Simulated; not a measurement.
# AlInSb2: freezing in a mode

The task, for AlInSb2: freeze in mode 10 at growing amplitude.

Computed with an electronic-structure code (DFT r2SCAN, scalar-relativistic, plane waves, PAW, unless a step's input says otherwise).

## 1. The system as given

Symmetry: P-4m2, No. 115, tetragonal system. Conventional cell: a = 4.506 Å, b = 4.506 Å, c = 6.349 Å, α = 90.00°, β = 90.00°, γ = 90.00°. Al (site symmetry -4m2) is surrounded by 4 Sb at 2.70 Å. In (site symmetry -4m2) is surrounded by 4 Sb at 2.82 Å. Sb (site symmetry 2mm) is surrounded by 2 Al at 2.70 Å and 2 In at 2.82 Å.

As a file:

```xyz
4
Lattice="4.5062 0.0000 0.0000 0.0000 4.5062 0.0000 0.0000 0.0000 6.3488" Properties=species:S:1:pos:R:3 pbc="T T T"
Al    0.0000    0.0000    0.0000
In    2.2531    2.2531    3.1744
Sb    0.0000    2.2531    1.4816
Sb    2.2531    0.0000    4.8672
```

It goes back to an entry of the Materials Project, which need not be the stable form.

The cell is taken as given, not relaxed at this level.

## 2. The reference cell

Reference values: F = -19151.4705 eV; pressure -0.11 GPa; largest force 0.022 eV/Å; gap on the mesh 0.94 eV. It was computed beforehand with the settings of the runs below.

## 3. Next: freezing in a mode

Mode 10 of the phonon run on this cell, counted from the lowest, is frozen in: each atom moves by x times its row below, so x is the largest displacement.

```
atom     ux      uy     uz
 Al1  0.000   1.000  0.000
 In2  0.000   0.029  0.000
 Sb3  0.000  -0.219  0.000
 Sb4  0.000  -0.030  0.000
```

## 4. Point x = -0.120 Å

Contents of input.yaml:

```yaml
crystal:
  lattice:
    - [4.50616554, 0.0, 0.0]
    - [0.0, 4.50616554, 0.0]
    - [0.0, 0.0, 6.34882299]
  atoms:
    - { symbol: Al, position: [0.0, -0.0266301801, 0.0] }
    - { symbol: In, position: [0.5, 0.4992223945, 0.5] }
    - { symbol: Sb, position: [0.0, 0.5058304877, 0.23336537] }
    - { symbol: Sb, position: [0.5, 0.0008039271, 0.76663463] }
basis:
  ecutwfc: 500
kpoints:
  mp_grid: { grid: [6, 6, 4] }
hamiltonian:
  xc: r2scan
scf:
  occupations: { method: gaussian, width: 0.05 }
output:
  forces: true
  stress: true
  eigenvalues: true
```

Run with:

```sh
> dft run input.yaml --threads 2 --pin off --max-ram 5120MiB --backend cpu --events-out ev --progress --plain --runs-dir out
```

Log, shortened:

```text
Warning: RAYON_NUM_THREADS=2 ignored (pool sized by the plan → 2); use --threads N
[...]
Pseudopotentials: kind: paw
Pseudopotential: Al, paw, valence charge 3, recommended cutoff 500 eV (meta_gga), Al.paw
Pseudopotential: In, paw, valence charge 13, recommended cutoff 500 eV (meta_gga), In.paw
Pseudopotential: Sb, paw, valence charge 15, recommended cutoff 500 eV (meta_gga), Sb.paw
Functional definition: r2SCAN
[...]
Crystal: 4 atoms, lattice volume = 128.916 Å³
Basis set: ecut = 500 eV, 3299 PW (Γ), exchange–correlation on 144×144×192 points (64 copies of the dense FFT grid, shifted against one another)
Bands: 28, of which v1, the nominal top of the filled ones, is band 23 counted from 1 (22 counted from 0)
Symmetry: 2 space group operations
Space group: Pm (ITA 6), of the structure as read, at distance tolerance 5.1e-5 Å
k-points: 56 of 144 (time reversal used)
[...]
SCF iter   1: F=—  HF=-19151.375176 eV  |F-HF|=—  |Δ(HF+E_count)|=         —  Δρ=5.06e-3  dr2=2.57e-2  dr2_τ=1.25e-2  ethr=1.77e-3  ⟨swp⟩=8.0  Hψ=7882  notcnv=0
[...]
SCF iter   6: F=-19151.395068 eV  HF=-19151.395068 eV  |F-HF|=4.64e-8  |Δ(HF+E_count)|=   6.77e-7  Δρ=8.22e-6  dr2=7.48e-8  dr2_τ=2.07e-9  ethr=2.17e-10  ⟨swp⟩=5.9  Hψ=7836  notcnv=0
[...]
SCF converged after 6 iterations
Free energy (F): -19151.395068 eV
[...]
E sigma→0 (E₀):  -19151.395068 eV
Fermi energy:    6.929460 eV
[...]
--- Forces (eV/Å), atoms counted from 1 ---
  atom   1  Al     0.00000000     1.03351136    -0.18604535
  atom   2  In     0.00000000     0.12555090    -0.00575612
  atom   3  Sb     0.00000000    -1.01898973     0.14231149
  atom   4  Sb     0.00000000    -0.14006750     0.04949108
[...]
--- Stress (GPa, compression-positive) ---
       -0.220872       0.000000       0.000000
        0.000000       0.289918      -1.261682
        0.000000      -1.261676       0.240969
  P = ⅓ Tr σ = 0.1033 GPa (1.033 kbar)
--- Band table (eV; the first three rows and the last of 56) ---
  k-point 0: bands = ["-22.6718", "-22.6698", "-22.6664", "-22.6651", "-22.6535", "-22.6404", "-22.6395", "-22.6374", "-22.6349", "-22.6298", "-8.6014", "-8.5340", "-8.5336", "-8.4761", "-8.4683", "-4.5967", "-2.5709", "0.6116", "4.0649", "4.0834", "6.1502", "6.4149", "6.5089", "7.3501", [...]
[...]
```

Wall time 14 s (2 threads of Intel Xeon Platinum 8488C (Sapphire Rapids), shared host); peak memory 0.74 GiB.

## 5. x = 0.090 Å

Contents of input.yaml:

```yaml
crystal:
  lattice:
    - [4.50616554, 0.0, 0.0]
    - [0.0, 4.50616554, 0.0]
    - [0.0, 0.0, 6.34882299]
  atoms:
    - { symbol: Al, position: [0.0, 0.0199726351, 0.0] }
    - { symbol: In, position: [0.5, 0.5005832041, 0.5] }
    - { symbol: Sb, position: [0.0, 0.4956271343, 0.23336537] }
    - { symbol: Sb, position: [0.5, -0.0006029453, 0.76663463] }
basis:
  ecutwfc: 500
kpoints:
  mp_grid: { grid: [6, 6, 4] }
hamiltonian:
  xc: r2scan
scf:
  occupations: { method: gaussian, width: 0.05 }
output:
  forces: true
  stress: true
  eigenvalues: true
```

Run with:

```sh
> dft run input.yaml --threads 2 --pin off --max-ram 5120MiB --backend cpu --events-out ev --progress --plain --runs-dir out
```

Log, shortened:

```text
[...]
SCF converged after 6 iterations
Free energy (F): -19151.428171 eV
[...]
E sigma→0 (E₀):  -19151.428171 eV
Fermi energy:    6.914942 eV
[...]
--- Forces (eV/Å), atoms counted from 1 ---
  atom   1  Al     0.00000000    -0.77075857    -0.10424603
  atom   2  In     0.00000000    -0.09457574    -0.00324497
  atom   3  Sb     0.00000000     0.76058945     0.06991326
  atom   4  Sb     0.00000000     0.10473969     0.03757785
[...]
--- Stress (GPa, compression-positive) ---
       -0.190020       0.000000       0.000000
        0.000000       0.097638       0.936648
        0.000000       0.936645       0.126412
  P = ⅓ Tr σ = 0.0113 GPa (0.113 kbar)
--- Band table (eV; the first three rows and the last of 56) ---
  k-point 0: bands = ["-22.6692", "-22.6670", "-22.6662", "-22.6632", "-22.6513", "-22.6427", "-22.6386", "-22.6359", "-22.6354", "-22.6312", "-8.5977", "-8.5302", "-8.5299", "-8.4723", "-8.4645", "-4.5926", "-2.5659", "0.6177", "4.0660", "4.0765", "6.1912", "6.4147", "6.4789", "7.3510", [...]
[...]
```

Wall time 15 s (2 threads of Intel Xeon Platinum 8488C (Sapphire Rapids), shared host); peak memory 0.73 GiB.

## 6. At x = -0.060 Å

Contents of input.yaml:

```yaml
crystal:
  lattice:
    - [4.50616554, 0.0, 0.0]
    - [0.0, 4.50616554, 0.0]
    - [0.0, 0.0, 6.34882299]
  atoms:
    - { symbol: Al, position: [0.0, -0.0133150901, 0.0] }
    - { symbol: In, position: [0.5, 0.4996111973, 0.5] }
    - { symbol: Sb, position: [0.0, 0.5029152438, 0.23336537] }
    - { symbol: Sb, position: [0.5, 0.0004019635, 0.76663463] }
basis:
  ecutwfc: 500
kpoints:
  mp_grid: { grid: [6, 6, 4] }
hamiltonian:
  xc: r2scan
scf:
  occupations: { method: gaussian, width: 0.05 }
output:
  forces: true
  stress: true
  eigenvalues: true
```

Run with:

```sh
> dft run input.yaml --threads 2 --pin off --max-ram 5120MiB --backend cpu --events-out ev --progress --plain --runs-dir out
```

Log, shortened:

```text
Warning: RAYON_NUM_THREADS=2 ignored (pool sized by the plan → 2); use --threads N
[...]
[... 5 set-up lines as earlier in the session ...]
[...]
Crystal: 4 atoms, lattice volume = 128.916 Å³
Basis set: ecut = 500 eV, 3299 PW (Γ), exchange–correlation on 144×144×192 points (64 copies of the dense FFT grid, shifted against one another)
Bands: 28, of which v1, the nominal top of the filled ones, is band 23 counted from 1 (22 counted from 0)
[... 2 set-up lines as earlier in the session ...]
k-points: 56 of 144 (time reversal used)
[...]
SCF iter   1: F=—  HF=-19151.431756 eV  |F-HF|=—  |Δ(HF+E_count)|=         —  Δρ=5.05e-3  dr2=2.57e-2  dr2_τ=1.24e-2  ethr=1.77e-3  ⟨swp⟩=8.1  Hψ=7898  notcnv=0
[...]
SCF iter   6: F=-19151.451705 eV  HF=-19151.451705 eV  |F-HF|=4.67e-8  |Δ(HF+E_count)|=   7.11e-7  Δρ=8.20e-6  dr2=7.28e-8  dr2_τ=1.96e-9  ethr=2.17e-10  ⟨swp⟩=5.9  Hψ=7827  notcnv=0
[...]
SCF converged after 6 iterations
Free energy (F): -19151.451705 eV
[...]
E sigma→0 (E₀):  -19151.451705 eV
Fermi energy:    6.900526 eV
[...]
--- Forces (eV/Å), atoms counted from 1 ---
  atom   1  Al     0.00000000     0.51175242    -0.04620169
  atom   2  In     0.00000000     0.06324692    -0.00144416
  atom   3  Sb     0.00000000    -0.50531908     0.01863810
  atom   4  Sb     0.00000000    -0.06967677     0.02900867
[...]
--- Stress (GPa, compression-positive) ---
       -0.167880       0.000000       0.000000
        0.000000      -0.039932      -0.619856
        0.000000      -0.619854       0.045387
  P = ⅓ Tr σ = -0.0541 GPa (-0.541 kbar)
--- Band table (eV; the first three rows and the last of 56) ---
[... band rows left out ...]
[...]
```

Wall time 15 s (2 threads of Intel Xeon Platinum 8488C (Sapphire Rapids), shared host); peak memory 0.73 GiB.

## 7. Point x = 0.030 Å

Contents of input.yaml:

```yaml
crystal:
  lattice:
    - [4.50616554, 0.0, 0.0]
    - [0.0, 4.50616554, 0.0]
    - [0.0, 0.0, 6.34882299]
  atoms:
    - { symbol: Al, position: [0.0, 0.006657545, 0.0] }
    - { symbol: In, position: [0.5, 0.5001944014, 0.5] }
    - { symbol: Sb, position: [0.0, 0.4985423781, 0.23336537] }
    - { symbol: Sb, position: [0.5, -0.0002009818, 0.76663463] }
basis:
  ecutwfc: 500
kpoints:
  mp_grid: { grid: [6, 6, 4] }
hamiltonian:
  xc: r2scan
scf:
  occupations: { method: gaussian, width: 0.05 }
output:
  forces: true
  stress: true
  eigenvalues: true
  write_density: true
  write_potential: true
  elf: true
  volumetric_format: npy
```

Run with:

```sh
> dft run input.yaml --threads 2 --pin off --max-ram 5120MiB --backend cpu --events-out ev --progress --plain --runs-dir out
```

Log, shortened:

```text
[...]
SCF converged after 6 iterations
Free energy (F): -19151.465781 eV
[...]
E sigma→0 (E₀):  -19151.465781 eV
Fermi energy:    6.888493 eV
[...]
--- Forces (eV/Å), atoms counted from 1 ---
  atom   1  Al     0.00000000    -0.25524905    -0.01152979
  atom   2  In     0.00000000    -0.03168284    -0.00036164
  atom   3  Sb     0.00000000     0.25213699    -0.01194790
  atom   4  Sb     0.00000000     0.03479314     0.02384015
[...]
--- Stress (GPa, compression-positive) ---
       -0.154557       0.000000       0.000000
        0.000000      -0.122557       0.308556
        0.000000       0.308555      -0.002906
  P = ⅓ Tr σ = -0.0933 GPa (-0.933 kbar)
--- Band table (eV; the first three rows and the last of 56) ---
  k-point 0: bands = ["-22.6664", "-22.6661", "-22.6628", "-22.6605", "-22.6488", "-22.6477", "-22.6369", "-22.6356", "-22.6348", "-22.6322", "-8.5934", "-8.5258", "-8.5257", "-8.4680", "-8.4603", "-4.5880", "-2.5603", "0.6248", "4.0673", "4.0684", "6.2574", "6.4145", "6.4249", "7.3520", [...]
[...]
```

It took 17 s on 2 threads of Intel Xeon Platinum 8488C (Sapphire Rapids), shared host; peak memory 0.73 GiB.

Density in a lattice plane of the grid's cell (edges 4.51 and 6.35 Å, at 0.007 of the third edge), which holds Al and Sb.

Ten even steps from ' ' (0.01 e/Å³) to '@' (19.82 e/Å³):
```
                                    
                                    
                ..::..              
              ::++##++::            
              ::##@@##::            
              ..::--::..            
                                    
                                    
                                    
                                    
                                    
                                    
                                    
                                    
                                    
                                    
                                    
                                    
                                    
                                    
```
Columns run along the first of these edges and rows up along the second, over one cell in 18 and 20 even steps from the bottom left corner. Atoms in the plane (fractional): Al at (0.00, 0.00), Sb at (0.50, 0.77).

ELF in the same plane.

Ten even steps from '0' (0.00) to '9' (0.91):
```
103899865556899830
138998643334689983
468996421012469986
457875300000357875
235764200000246753
113554320002345531
002455433233455420
001245554445554210
000123556665532100
000001344444310000
000000112221100000
000000000000000000
000000000000000000
110000000000000001
222100000000000122
443211000000011234
444321000000012344
112332211111223321
000245544444554200
210488776667788401
```
Columns run along the first of these edges and rows up along the second, over one cell in 18 and 20 even steps from the bottom left corner. Atoms in the plane (fractional): Al at (0.00, 0.00), Sb at (0.50, 0.77).

Both are smooth fields of the valence electrons: close to the nuclei they are not physical.

The highest ELF values outside the cores: 0.92 on the Al–Sb line, 1.1 Å from Al; 0.69 on the Sb–In line, 1.3 Å from Sb.

(Continued in part 2 of 2.)
